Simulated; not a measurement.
# TaBe2: what a guessed cell relaxes into, part 2 of 3

Aim: relax a trial structure of TaBe2 and see where it ends.

DFT PBE, scalar-relativistic, plane waves, PAW. Earlier steps stand in the parts before.

### 3 Rough relaxation on the coarse mesh

Contents of input.yaml:

```yaml
crystal:
  lattice:
    - [0.0, 2.32991734, 2.32991734]
    - [2.32991734, 0.0, 2.32991734]
    - [2.32991734, 2.32991734, 0.0]
  atoms:
    - { symbol: Ta, position: [0.0, 0.0, 0.0] }
    - { symbol: Be, position: [0.25, 0.25, 0.25] }
    - { symbol: Be, position: [0.75, 0.75, 0.75] }
basis:
  ecutwfc: 420
kpoints:
  mp_grid: { grid: [6, 6, 6] }
hamiltonian:
  xc: pbe
scf:
  occupations: { method: gaussian, width: 0.1 }
  lower_state_search: "off"
output:
  forces: true
  stress: true
  eigenvalues: true
relax:
  adjacent_minimum: "off"
  f_tol: 0.04
  max_steps: 70
  cell: { stress_tol: 0.4 }
```

On the command line:

```
> dft run input.yaml --threads 1 --pin off --max-ram 2048MiB --backend cpu --events-out ev --progress --plain --runs-dir out
```

Log:

```text
Warning: RAYON_NUM_THREADS=1 ignored (pool sized by the plan → 1); use --threads N
Engine: dft, x86_64-unknown-linux-gnu
Pseudopotentials: kind: paw
Pseudopotential: Ta, paw, valence charge 13, recommended cutoff 420 eV (normal), Ta.paw
Pseudopotential: Be, paw, valence charge 2, recommended cutoff 420 eV (normal), Be.paw
Functional definition: PBE
  parameter kappa = 0.804
  parameter beta = 0.06672455060314922
  exchange = pbe_x(kappa = kappa, mu = beta*pi^2/3)
  correlation = pbe_c(beta = beta)
Crystal: 3 atoms, lattice volume = 25.296 Å³
Basis set: ecut = 420 eV, 531 PW (Γ), exchange–correlation on 48×48×48 points (8 copies of the dense FFT grid, shifted against one another)
Bands: 13, of which v1, the nominal top of the filled ones, is band 9 counted from 1 (8 counted from 0)
Symmetry: 48 space group operations
Space group: Fm-3m (ITA 225), of the structure as read, at distance tolerance 2.9e-5 Å
k-points: 16 of 216
Non-local potential: Ta, projectors of the file, l = 0: 3, l = 1: 2, l = 2: 2, l = 3: 1
Non-local potential: Be, projectors of the file, l = 0: 2, l = 1: 2, l = 2: 1
PAW form: soft (Blöchl's): semilocal exchange-correlation on the pseudo side does not see the compensation charge
PAW one-centre angular grid: Ta, 590 points (default); XC on 64 Gauss nodes
PAW one-centre angular grid: Be, 110 points (default); XC on 64 Gauss nodes
Initial density: superposition of atomic densities (neutral atoms: chi_scale 0, normalization atom), corrected by the library's trained network
Initial wavefunctions: pseudopotential atomic-orbital guess
Functional: x = pbe(κ = 0.804, μ = 0.2195149727645171), c = pbe(β = 0.06672455060314922)
SCF iter   1: F=—  HF=-10109.519505 eV  |F-HF|=—  |Δ(HF+E_count)|=         —  Δρ=8.69e-3  dr2=1.79e-2  ethr=1.77e-3  ⟨swp⟩=5.7  Hψ=1266  notcnv=0
preconditioner: auto → none  [insulator: Δε(μ)=0.252 eV  Ē_g=8.565 eV  σ=0.100 eV  W_gap=0.78  n_scr=8 (ndim 8)  ℏωp=22.1 eV  f_vac=0.000  D(μ)=0.62/eV (n_scr^D=0)  ε∞_Penn≈7.7]
SCF iter   2: F=—  HF=-10109.515195 eV  |F-HF|=—  |Δ(HF+E_count)|=   4.31e-3  Δρ=2.63e-3  dr2=7.28e-4  ethr=1.06e-4  ⟨swp⟩=2.3  Hψ=451  notcnv=0
SCF iter   3: F=—  HF=-10109.515302 eV  |F-HF|=—  |Δ(HF+E_count)|=   1.08e-4  Δρ=1.12e-3  dr2=1.38e-4  ethr=4.28e-6  ⟨swp⟩=1.1  Hψ=205  notcnv=0
SCF iter   4: F=—  HF=-10109.515316 eV  |F-HF|=—  |Δ(HF+E_count)|=   1.41e-5  Δρ=4.11e-5  dr2=1.88e-7  ethr=8.15e-7  ⟨swp⟩=1.8  Hψ=267  notcnv=0
SCF iter   5: F=—  HF=-10109.515356 eV  |F-HF|=—  |Δ(HF+E_count)|=   4.01e-5  Δρ=1.07e-5  dr2=1.57e-8  ethr=1.11e-9  ⟨swp⟩=2.2  Hψ=353  notcnv=0
SCF iter   6: F=-10109.515356 eV  HF=-10109.515356 eV  |F-HF|=4.55e-11  |Δ(HF+E_count)|=   1.31e-9  Δρ=8.89e-7  dr2=1.23e-10  ethr=9.25e-11  ⟨swp⟩=3.8  Hψ=798  notcnv=0
SCF 1 converged in 6 iterations: F = -10109.515356 eV  dr2 = 1.23e-10
relax step   1: F+E_penalty+E_count = -10109.51535647 eV  Δ(F+E_penalty+E_count) = +0.000e0 eV  max|allowed force component| = 1.619e-17 eV/Å  Δτ_max = 0.0000 Å  P = +140.553 GPa  Ω = 25.296 Å³  (6 SCF iters, dr2 threshold 1.00e-7 eV, accepted)
Crystal: 3 atoms, lattice volume = 29.179 Å³
Basis set: ecut = 420 eV, 537 PW (Γ), exchange–correlation on 48×48×48 points (8 copies of the dense FFT grid, shifted against one another)
Initial density: handed on by an earlier stage of this run
Initial wavefunctions: those handed on with the density
iter 1 solved again at ethr=1.98e-4 eV; its pass at ethr=3.10e-3 eV (dr2=3.37e-2 eV) is discarded
SCF iter   1: F=—  HF=-10112.129215 eV  |F-HF|=—  |Δ(HF+E_count)|=         —  Δρ=1.07e-2  dr2=3.38e-2  ethr=1.98e-4  ⟨swp⟩=1.0  Hψ=1535  notcnv=0
preconditioner: auto → none  [metal: Δε(μ)=0.097 eV  Ē_g=7.577 eV  σ=0.100 eV  W_gap=0.50  n_scr=8 (ndim 8)  ℏωp=20.6 eV  f_vac=0.000  D(μ)=2.08/eV (n_scr^D=14)]
SCF iter   2: F=—  HF=-10112.125351 eV  |F-HF|=—  |Δ(HF+E_count)|=   3.86e-3  Δρ=4.61e-3  dr2=5.50e-3  ethr=1.98e-4  ⟨swp⟩=1.0  Hψ=208  notcnv=0
SCF iter   3: F=—  HF=-10112.125011 eV  |F-HF|=—  |Δ(HF+E_count)|=   3.41e-4  Δρ=9.14e-4  dr2=3.74e-4  ethr=3.24e-5  ⟨swp⟩=2.1  Hψ=290  notcnv=0
SCF iter   4: F=—  HF=-10112.124905 eV  |F-HF|=—  |Δ(HF+E_count)|=   1.06e-4  Δρ=2.33e-4  dr2=7.64e-6  ethr=2.20e-6  ⟨swp⟩=2.4  Hψ=300  notcnv=0
SCF iter   5: F=—  HF=-10112.124949 eV  |F-HF|=—  |Δ(HF+E_count)|=   4.44e-5  Δρ=4.56e-5  dr2=8.44e-7  ethr=4.49e-8  ⟨swp⟩=2.4  Hψ=302  notcnv=0
SCF iter   6: F=-10112.124949 eV  HF=-10112.124949 eV  |F-HF|=5.15e-10  |Δ(HF+E_count)|=   2.93e-7  Δρ=3.98e-6  dr2=3.36e-9  ethr=1.76e-9  ⟨swp⟩=6.1  Hψ=976  notcnv=0
SCF 2 converged in 6 iterations: F = -10112.124949 eV  dr2 = 3.36e-9
relax step   2: F+E_penalty+E_count = -10112.12494870 eV  Δ(F+E_penalty+E_count) = -2.610e0 eV  max|allowed force component| = 2.313e-17 eV/Å  Δτ_max = 0.0000 Å  P = +80.564 GPa  Ω = 29.179 Å³  energy of the carried Pulay correction = -1.756e-3 eV  (6 SCF iters, dr2 threshold 3.00e-7 eV, accepted)
Crystal: 3 atoms, lattice volume = 33.440 Å³
Basis set: ecut = 420 eV, 645 PW (Γ), exchange–correlation on 48×48×48 points (8 copies of the dense FFT grid, shifted against one another)
iter 1 solved again at ethr=1.34e-4 eV; its pass at ethr=3.10e-3 eV (dr2=2.28e-2 eV) is discarded
SCF iter   1: F=—  HF=-10113.725470 eV  |F-HF|=—  |Δ(HF+E_count)|=         —  Δρ=7.23e-3  dr2=2.20e-2  ethr=1.34e-4  ⟨swp⟩=1.0  Hψ=1475  notcnv=0
preconditioner: auto → none  [metal: Δε(μ)=0.079 eV  Ē_g=6.731 eV  σ=0.100 eV  W_gap=0.42  n_scr=8 (ndim 8)  ℏωp=19.3 eV  f_vac=0.000  D(μ)=1.89/eV (n_scr^D=14)]
SCF iter   2: F=—  HF=-10113.723509 eV  |F-HF|=—  |Δ(HF+E_count)|=   1.96e-3  Δρ=3.27e-3  dr2=3.54e-3  ethr=1.29e-4  ⟨swp⟩=1.9  Hψ=271  notcnv=0
SCF iter   3: F=—  HF=-10113.723685 eV  |F-HF|=—  |Δ(HF+E_count)|=   1.76e-4  Δρ=1.00e-3  dr2=5.19e-4  ethr=2.08e-5  ⟨swp⟩=2.4  Hψ=295  notcnv=0
SCF iter   4: F=—  HF=-10113.723540 eV  |F-HF|=—  |Δ(HF+E_count)|=   1.45e-4  Δρ=2.47e-4  dr2=8.84e-6  ethr=3.06e-6  ⟨swp⟩=2.4  Hψ=293  notcnv=0
SCF iter   5: F=—  HF=-10113.723528 eV  |F-HF|=—  |Δ(HF+E_count)|=   1.23e-5  Δρ=2.80e-5  dr2=2.25e-7  ethr=1.76e-9  ⟨swp⟩=4.6  Hψ=1119  notcnv=0
SCF iter   6: F=-10113.723528 eV  HF=-10113.723528 eV  |F-HF|=1.11e-9  |Δ(HF+E_count)|=   5.91e-8  Δρ=5.46e-6  dr2=4.27e-9  ethr=1.33e-9  ⟨swp⟩=2.4  Hψ=758  notcnv=0
SCF 3 converged in 6 iterations: F = -10113.723528 eV  dr2 = 4.27e-9
relax step   3: F+E_penalty+E_count = -10113.72352778 eV  Δ(F+E_penalty+E_count) = -1.599e0 eV  max|allowed force component| = 8.943e-17 eV/Å  Δτ_max = 0.0000 Å  P = +42.570 GPa  Ω = 33.440 Å³  energy of the carried Pulay correction = -3.419e-3 eV  (6 SCF iters, dr2 threshold 3.00e-7 eV, accepted)
Crystal: 3 atoms, lattice volume = 38.097 Å³
Basis set: ecut = 420 eV, 725 PW (Γ), exchange–correlation on 48×48×48 points (8 copies of the dense FFT grid, shifted against one another)
iter 1 solved again at ethr=1.37e-4 eV; its pass at ethr=3.10e-3 eV (dr2=2.33e-2 eV) is discarded
SCF iter   1: F=—  HF=-10114.551910 eV  |F-HF|=—  |Δ(HF+E_count)|=         —  Δρ=7.14e-3  dr2=2.45e-2  ethr=1.37e-4  ⟨swp⟩=1.0  Hψ=1458  notcnv=0
preconditioner: auto → none  [insulator: Δε(μ)=0.197 eV  Ē_g=5.979 eV  σ=0.100 eV  W_gap=0.81  n_scr=14 (ndim 8)  ℏωp=18.0 eV  f_vac=0.000  D(μ)=0.94/eV (n_scr^D=8)  ε∞_Penn≈10.1]
SCF iter   2: F=—  HF=-10114.547858 eV  |F-HF|=—  |Δ(HF+E_count)|=   4.05e-3  Δρ=2.98e-3  dr2=4.08e-3  ethr=1.37e-4  ⟨swp⟩=2.2  Hψ=259  notcnv=0
SCF iter   3: F=—  HF=-10114.547694 eV  |F-HF|=—  |Δ(HF+E_count)|=   1.64e-4  Δρ=1.24e-3  dr2=8.98e-4  ethr=2.40e-5  ⟨swp⟩=2.0  Hψ=277  notcnv=0
SCF iter   4: F=—  HF=-10114.547438 eV  |F-HF|=—  |Δ(HF+E_count)|=   2.56e-4  Δρ=1.98e-4  dr2=7.71e-6  ethr=5.28e-6  ⟨swp⟩=2.3  Hψ=293  notcnv=0
SCF iter   5: F=—  HF=-10114.547341 eV  |F-HF|=—  |Δ(HF+E_count)|=   9.67e-5  Δρ=1.49e-5  dr2=6.40e-8  ethr=1.76e-9  ⟨swp⟩=4.5  Hψ=1107  notcnv=0
SCF iter   6: F=-10114.547341 eV  HF=-10114.547341 eV  |F-HF|=5.71e-10  |Δ(HF+E_count)|=   1.90e-8  Δρ=2.11e-6  dr2=1.68e-9  ethr=3.77e-10  ⟨swp⟩=2.0  Hψ=690  notcnv=0
SCF 4 converged in 6 iterations: F = -10114.547341 eV  dr2 = 1.68e-9
relax step   4: F+E_penalty+E_count = -10114.54734101 eV  Δ(F+E_penalty+E_count) = -8.238e-1 eV  max|allowed force component| = 6.785e-17 eV/Å  Δτ_max = 0.0000 Å  P = +16.491 GPa  Ω = 38.097 Å³  energy of the carried Pulay correction = -4.986e-3 eV  (6 SCF iters, dr2 threshold 3.00e-7 eV, accepted)
Crystal: 3 atoms, lattice volume = 41.766 Å³
Basis set: ecut = 420 eV, 869 PW (Γ), exchange–correlation on 48×48×48 points (8 copies of the dense FFT grid, shifted against one another)
iter 1 solved again at ethr=8.30e-5 eV; its pass at ethr=3.10e-3 eV (dr2=1.41e-2 eV) is discarded
SCF iter   1: F=—  HF=-10114.769644 eV  |F-HF|=—  |Δ(HF+E_count)|=         —  Δρ=4.97e-3  dr2=1.43e-2  ethr=8.30e-5  ⟨swp⟩=1.0  Hψ=1514  notcnv=0
preconditioner: auto → none  [insulator: Δε(μ)=0.265 eV  Ē_g=5.506 eV  σ=0.100 eV  W_gap=0.88  n_scr=14 (ndim 8)  ℏωp=17.2 eV  f_vac=0.000  D(μ)=0.77/eV (n_scr^D=0)  ε∞_Penn≈10.8]
SCF iter   2: F=—  HF=-10114.766623 eV  |F-HF|=—  |Δ(HF+E_count)|=   3.02e-3  Δρ=2.05e-3  dr2=2.35e-3  ethr=8.30e-5  ⟨swp⟩=2.1  Hψ=260  notcnv=0
SCF iter   3: F=—  HF=-10114.766309 eV  |F-HF|=—  |Δ(HF+E_count)|=   3.14e-4  Δρ=9.14e-4  dr2=5.34e-4  ethr=1.39e-5  ⟨swp⟩=2.1  Hψ=285  notcnv=0
SCF iter   4: F=—  HF=-10114.766184 eV  |F-HF|=—  |Δ(HF+E_count)|=   1.25e-4  Δρ=1.28e-4  dr2=3.52e-6  ethr=3.14e-6  ⟨swp⟩=2.1  Hψ=267  notcnv=0
SCF iter   5: F=—  HF=-10114.766029 eV  |F-HF|=—  |Δ(HF+E_count)|=   1.55e-4  Δρ=1.38e-5  dr2=8.47e-8  ethr=1.76e-9  ⟨swp⟩=6.9  Hψ=1039  notcnv=0
SCF iter   6: F=-10114.766029 eV  HF=-10114.766029 eV  |F-HF|=8.79e-10  |Δ(HF+E_count)|=   1.95e-8  Δρ=2.13e-6  dr2=1.30e-9  ethr=4.98e-10  ⟨swp⟩=2.0  Hψ=708  notcnv=0
SCF 5 converged in 6 iterations: F = -10114.766029 eV  dr2 = 1.30e-9
relax step   5: F+E_penalty+E_count = -10114.76602918 eV  Δ(F+E_penalty+E_count) = -2.187e-1 eV  max|allowed force component| = 8.481e-17 eV/Å  Δτ_max = 0.0000 Å  P = +3.539 GPa  Ω = 41.766 Å³  energy of the carried Pulay correction = -6.072e-3 eV  (6 SCF iters, dr2 threshold 3.00e-7 eV, accepted)
Crystal: 3 atoms, lattice volume = 43.111 Å³
iter 1 solved again at ethr=9.79e-6 eV; its pass at ethr=3.10e-3 eV (dr2=1.66e-3 eV) is discarded
SCF iter   1: F=—  HF=-10114.780368 eV  |F-HF|=—  |Δ(HF+E_count)|=         —  Δρ=1.67e-3  dr2=1.73e-3  ethr=9.79e-6  ⟨swp⟩=2.1  Hψ=1347  notcnv=0
preconditioner: auto → none  [insulator: Δε(μ)=0.292 eV  Ē_g=5.357 eV  σ=0.100 eV  W_gap=0.90  n_scr=14 (ndim 8)  ℏωp=17.0 eV  f_vac=0.000  D(μ)=0.77/eV (n_scr^D=0)  ε∞_Penn≈11.0]
SCF iter   2: F=—  HF=-10114.779953 eV  |F-HF|=—  |Δ(HF+E_count)|=   4.15e-4  Δρ=6.84e-4  dr2=2.81e-4  ethr=9.79e-6  ⟨swp⟩=2.0  Hψ=260  notcnv=0
SCF iter   3: F=—  HF=-10114.779727 eV  |F-HF|=—  |Δ(HF+E_count)|=   2.26e-4  Δρ=2.95e-4  dr2=5.47e-5  ethr=1.65e-6  ⟨swp⟩=2.6  Hψ=317  notcnv=0
SCF iter   4: F=—  HF=-10114.779716 eV  |F-HF|=—  |Δ(HF+E_count)|=   1.10e-5  Δρ=3.89e-5  dr2=3.34e-7  ethr=3.22e-7  ⟨swp⟩=2.0  Hψ=262  notcnv=0
SCF iter   5: F=-10114.779716 eV  HF=-10114.779716 eV  |F-HF|=4.95e-9  |Δ(HF+E_count)|=   2.93e-7  Δρ=3.50e-6  dr2=6.51e-9  ethr=1.76e-9  ⟨swp⟩=5.1  Hψ=894  notcnv=0
SCF 6 converged in 5 iterations: F = -10114.779716 eV  dr2 = 6.51e-9
relax step   6: F+E_penalty+E_count = -10114.77971579 eV  Δ(F+E_penalty+E_count) = -1.369e-2 eV  max|allowed force component| = 5.860e-17 eV/Å  Δτ_max = 0.0000 Å  P = -0.110 GPa  Ω = 43.111 Å³  energy of the carried Pulay correction = -6.442e-3 eV  (5 SCF iters, dr2 threshold 3.00e-7 eV, accepted)
Basis set: ecut = 420 eV, 869 PW (Γ), exchange–correlation on 54×54×54 points (8 copies of the dense FFT grid, shifted against one another)
Initial wavefunctions: pseudopotential atomic-orbital guess (no wavefunctions were taken with the density)
iter 1 solved again at ethr=2.66e-7 eV; its pass at ethr=3.10e-3 eV (dr2=4.52e-5 eV) is discarded
SCF iter   1: F=—  HF=-10114.809015 eV  |F-HF|=—  |Δ(HF+E_count)|=         —  Δρ=1.18e-3  dr2=3.96e-5  ethr=2.66e-7  ⟨swp⟩=2.9  Hψ=1775  notcnv=0
preconditioner: auto → none  [insulator: Δε(μ)=0.297 eV  Ē_g=5.360 eV  σ=0.100 eV  W_gap=0.90  n_scr=14 (ndim 8)  ℏωp=17.0 eV  f_vac=0.000  D(μ)=0.77/eV (n_scr^D=0)  ε∞_Penn≈11.0]
SCF iter   2: F=—  HF=-10114.809941 eV  |F-HF|=—  |Δ(HF+E_count)|=   9.26e-4  Δρ=5.92e-4  dr2=8.81e-6  ethr=2.33e-7  ⟨swp⟩=2.2  Hψ=279  notcnv=0
SCF iter   3: F=—  HF=-10114.810253 eV  |F-HF|=—  |Δ(HF+E_count)|=   3.12e-4  Δρ=5.63e-5  dr2=1.35e-6  ethr=5.18e-8  ⟨swp⟩=2.8  Hψ=330  notcnv=0
SCF iter   4: F=—  HF=-10114.810252 eV  |F-HF|=—  |Δ(HF+E_count)|=   1.05e-6  Δρ=1.59e-5  dr2=5.87e-8  ethr=7.94e-9  ⟨swp⟩=2.2  Hψ=295  notcnv=0
SCF iter   5: F=-10114.810252 eV  HF=-10114.810252 eV  |F-HF|=1.26e-9  |Δ(HF+E_count)|=   1.18e-7  Δρ=1.98e-6  dr2=7.05e-10  ethr=1.13e-11  ⟨swp⟩=3.8  Hψ=816  notcnv=0
SCF 7 converged in 5 iterations: F = -10114.810252 eV  dr2 = 7.05e-10
relax step   7: F+E_penalty+E_count = -10114.81025219 eV  Δ(F+E_penalty+E_count) = -3.054e-2 eV  max|allowed force component| = 4.934e-17 eV/Å  Δτ_max = 0.0000 Å  P = +0.468 GPa  Ω = 43.111 Å³  stress off target by 4.68e-1 GPa  SCF on the basis re-selected at this cell (its energy is not comparable with the rows above)  (5 SCF iters)
basis re-selected at this cell: Δ(F+E_penalty+E_count) = -3.054e-2 eV, ΔP = +0.578 GPa vs the last step (what re-selecting the basis moved, of the pressure what is left beyond the Pulay correction that the steps carried, after the strain that the cell walked since its last selection, with what the two solves' SCF thresholds leave and, on support functions, any second-order correction that the steps lacked; it is no measure of the basis error at this ecutwfc). The dense FFT grid was sized anew with the basis: this SCF ran on 27×27×27 points, the steps before it on 24×24×24, so part of this shift can come from that change (see relax.cell in the input reference). This SCF's stress stands 4.68e-1 GPa from its target on what of the cell is left free (relax.cell.stress_tol is 4.00e-1 GPa) and its largest allowed force component is 4.93e-17 eV/Å (relax.f_tol is 4.00e-2 eV/Å): not within both, so this SCF does not close the relaxation
Crystal: 3 atoms, lattice volume = 43.295 Å³
iter 1 solved again at ethr=1.81e-7 eV; its pass at ethr=3.10e-3 eV (dr2=3.08e-5 eV) is discarded
SCF iter   1: F=—  HF=-10114.810504 eV  |F-HF|=—  |Δ(HF+E_count)|=         —  Δρ=2.23e-4  dr2=3.13e-5  ethr=1.81e-7  ⟨swp⟩=2.0  Hψ=1318  notcnv=0
preconditioner: auto → none  [insulator: Δε(μ)=0.298 eV  Ē_g=5.339 eV  σ=0.100 eV  W_gap=0.90  n_scr=14 (ndim 8)  ℏωp=16.9 eV  f_vac=0.000  D(μ)=0.77/eV (n_scr^D=0)  ε∞_Penn≈11.1]
SCF iter   2: F=—  HF=-10114.810495 eV  |F-HF|=—  |Δ(HF+E_count)|=   8.59e-6  Δρ=9.39e-5  dr2=5.16e-6  ethr=1.81e-7  ⟨swp⟩=2.0  Hψ=266  notcnv=0
SCF iter   3: F=—  HF=-10114.810494 eV  |F-HF|=—  |Δ(HF+E_count)|=   1.03e-6  Δρ=4.03e-5  dr2=9.55e-7  ethr=3.04e-8  ⟨swp⟩=2.3  Hψ=309  notcnv=0
SCF iter   4: F=-10114.810494 eV  HF=-10114.810494 eV  |F-HF|=3.23e-9  |Δ(HF+E_count)|=   1.69e-7  Δρ=5.45e-6  dr2=5.86e-9  ethr=1.76e-9  ⟨swp⟩=5.4  Hψ=915  notcnv=0
SCF 8 converged in 4 iterations: F = -10114.810494 eV  dr2 = 5.86e-9
relax step   8: F+E_penalty+E_count = -10114.81049409 eV  Δ(F+E_penalty+E_count) = -2.419e-4 eV  max|allowed force component| = 4.780e-17 eV/Å  Δτ_max = 0.0000 Å  P = +0.024 GPa  Ω = 43.295 Å³  energy of the carried Pulay correction = -3.931e-5 eV  (4 SCF iters, dr2 threshold 3.00e-7 eV, accepted)
iter 1 solved again at ethr=1.44e-7 eV; its pass at ethr=3.10e-3 eV (dr2=2.45e-5 eV) is discarded
SCF iter   1: F=—  HF=-10114.810482 eV  |F-HF|=—  |Δ(HF+E_count)|=         —  Δρ=1.44e-4  dr2=1.91e-7  ethr=1.44e-7  ⟨swp⟩=3.0  Hψ=1802  notcnv=0
preconditioner: auto → none  [insulator: Δε(μ)=0.299 eV  Ē_g=5.339 eV  σ=0.100 eV  W_gap=0.90  n_scr=14 (ndim 8)  ℏωp=16.9 eV  f_vac=0.000  D(μ)=0.77/eV (n_scr^D=0)  ε∞_Penn≈11.1]
SCF iter   2: F=—  HF=-10114.810528 eV  |F-HF|=—  |Δ(HF+E_count)|=   4.69e-5  Δρ=7.22e-5  dr2=4.84e-8  ethr=1.13e-9  ⟨swp⟩=2.1  Hψ=267  notcnv=0
SCF iter   3: F=—  HF=-10114.810544 eV  |F-HF|=—  |Δ(HF+E_count)|=   1.58e-5  Δρ=2.75e-6  dr2=5.78e-9  ethr=2.85e-10  ⟨swp⟩=2.6  Hψ=268  notcnv=0
SCF iter   4: F=-10114.810544 eV  HF=-10114.810544 eV  |F-HF|=2.55e-11  |Δ(HF+E_count)|=  4.20e-10  Δρ=1.94e-7  dr2=8.95e-12  ethr=1.13e-11  ⟨swp⟩=4.9  Hψ=701  notcnv=0
SCF 9 converged in 4 iterations: F = -10114.810544 eV  dr2 = 8.95e-12
relax step   9: F+E_penalty+E_count = -10114.81054425 eV  Δ(F+E_penalty+E_count) = -5.016e-5 eV  max|allowed force component| = 6.322e-17 eV/Å  Δτ_max = 0.0000 Å  P = +0.025 GPa  Ω = 43.295 Å³  stress off target by 2.45e-2 GPa  SCF on the basis re-selected at this cell (its energy is not comparable with the rows above)  (4 SCF iters)
basis re-selected at this cell: Δ(F+E_penalty+E_count) = -5.016e-5 eV, ΔP = +0.001 GPa vs the last step (what re-selecting the basis moved, of the pressure what is left beyond the Pulay correction that the steps carried, after the strain that the cell walked since its last selection, with what the two solves' SCF thresholds leave and, on support functions, any second-order correction that the steps lacked; it is no measure of the basis error at this ecutwfc). This SCF's stress stands 2.45e-2 GPa from its target on what of the cell is left free (relax.cell.stress_tol is 4.00e-1 GPa) and its largest allowed force component is 6.32e-17 eV/Å (relax.f_tol is 4.00e-2 eV/Å): within both
SCF converged after 4 iterations
Free energy (F): -10114.810544 eV
Harris-Foulkes:  -10114.810544 eV  (|F-HF|=2.55e-11)
Internal energy: -10114.806686 eV  (E = F + TS)
E sigma→0 (E₀):  -10114.808615 eV
Entropy (-TS):   -0.003859 eV (-1.286 meV/atom)
Fermi energy:    9.492994 eV
--- Per-component energies (eV) ---
  E_band       = -201.639136
  E_kinetic    = 401.429121
  E_local      = -936.998023  (includes V_loc(G=0)·N_el)
  E_nonlocal   = 26.081356
  E_hartree    = 332.461296
  E_xc         = -254.577600
  E_vxc        = -241.105619  (∫ρ·V_xc dr)
  E_paw        = -8515.987810  (= ΣΔE_a)
  E_vpaw       = -115.968691  (= ΣTr[D̂ρ^β])
  E_aug_tail   = 0.000141  (compensation charges beyond the density's cutoff)
  E_ewald      = -1167.215166
  E_smearing   = -0.003859  (= −TS)
  E_closure    = 0.000000  (closes the sum)
  Σ components = -10114.810544   (vs F -10114.810544, Δ=0.00e0)
--- Forces (eV/Å), atoms counted from 1 ---
  atom   1  Ta     0.00000000    -0.00000000     0.00000000
  atom   2  Be    -0.00000000    -0.00000000    -0.00000000
  atom   3  Be     0.00000000     0.00000000     0.00000000
  max |Σ_I F_I| component: 1.85e-17 eV/Å
--- Stress (GPa, compression-positive) ---
        0.024512      -0.000000      -0.000000
       -0.000000       0.024512      -0.000000
       -0.000000      -0.000000       0.024512
  P = ⅓ Tr σ = 0.0245 GPa (0.245 kbar)
--- Band table (eV; the first three rows and the last of 16) ---
  k-point 0: bands = ["-58.1225", "-24.6399", "-24.6399", "-24.6399", "1.7959", "7.2696", "7.2696", "7.2696", "10.6986", "10.6986", "15.7138", "16.6850", "16.6850"]
  k-point 1: bands = ["-58.1222", "-24.6550", "-24.6426", "-24.6426", "2.2215", "7.0536", "7.5064", "7.5064", "10.4468", "10.4468", "15.5008", "16.0182", "16.6861"]
  k-point 2: bands = ["-58.1215", "-24.6850", "-24.6480", "-24.6480", "3.3437", "6.5745", "7.8700", "7.8700", "10.5586", "10.5586", "12.1282", "14.6511", "14.6511"]
  k-point 15: bands = ["-58.1207", "-24.6884", "-24.6736", "-24.6663", "5.9075", "6.6696", "6.9191", "7.7714", "10.3188", "10.7333", "10.7516", "11.6137", "13.4045"]
--- Relaxed structure (7 steps of the walk, 7 accepted, 2 SCFs on fresh bases) ---
  F+E_penalty+E_count = -10114.81054425 eV   max|allowed force component| = 6.322e-17 eV/Å   (the final SCF, on the basis selected at the relaxed cell)
  cell:  # Å, volume = 43.2951 Å³
    - [-3.331099480909189e-33, 2.7869952795709456, 2.7869952795709456]
    - [2.7869952795709456, -1.2929506389435581e-33, 2.7869952795709456]
    - [2.7869952795709456, 2.7869952795709456, -1.2993198683883754e-33]
  atoms:
    - { symbol: Ta, position: [9.87338169886547e-35, -1.9933324389133924e-34, -1.6661331616835484e-34] }
    - { symbol: Be, position: [0.25, 0.25, 0.25] }
    - { symbol: Be, position: [0.7500000000000001, 0.7500000000000001, 0.7500000000000001] }
```

Run time: 5.4 s. Hardware: 1 thread of Intel Xeon Platinum 8488C (Sapphire Rapids), shared host; peak memory 0.44 GiB.

Step by step:

| step | energy from step 1 (eV/cell) | largest force component (eV/Å) | pressure (GPa) | volume (Å³) |
| --- | --- | --- | --- | --- |
| 1 | 0.0000 | 0.0000 | 140.55 | 25.30 |
| 2 | -2.6096 | 0.0000 | 80.56 | 29.18 |
| 3 | -4.2082 | 0.0000 | 42.57 | 33.44 |
| 4 | -5.0320 | 0.0000 | 16.49 | 38.10 |
| 5 | -5.2507 | 0.0000 | 3.54 | 41.77 |
| 6 | -5.2644 | 0.0000 | -0.11 | 43.11 |
| 7 | -5.2949 | 0.0000 | 0.47 | 43.11 |
| 8 | -5.2951 | 0.0000 | 0.02 | 43.30 |
| 9 | -5.2952 | 0.0000 | 0.02 | 43.30 |

Step 1 is the start. Steps 7, 9 each repeat the geometry before them on a plane-wave basis chosen anew, so the energy can jump there without any move.

Lengths and angles in the start's conventional setting:

|  | before | after | change |
| --- | --- | --- | --- |
| a (Å) | 4.660 | 5.574 | +19.6 % |
| b (Å) | 4.660 | 5.574 | +19.6 % |
| c (Å) | 4.660 | 5.574 | +19.6 % |
| volume (Å³/atom) | 8.43 | 14.43 | +71.2 % |
| shortest distance (Å) | 2.018 | 2.414 | +19.6 % |
| space group (0.01 Å) | Fm-3m | Fm-3m | same |

The run keeps the 48 symmetry operations of the start, so it could not have lowered the symmetry.

(Continued in part 3 of 3.)
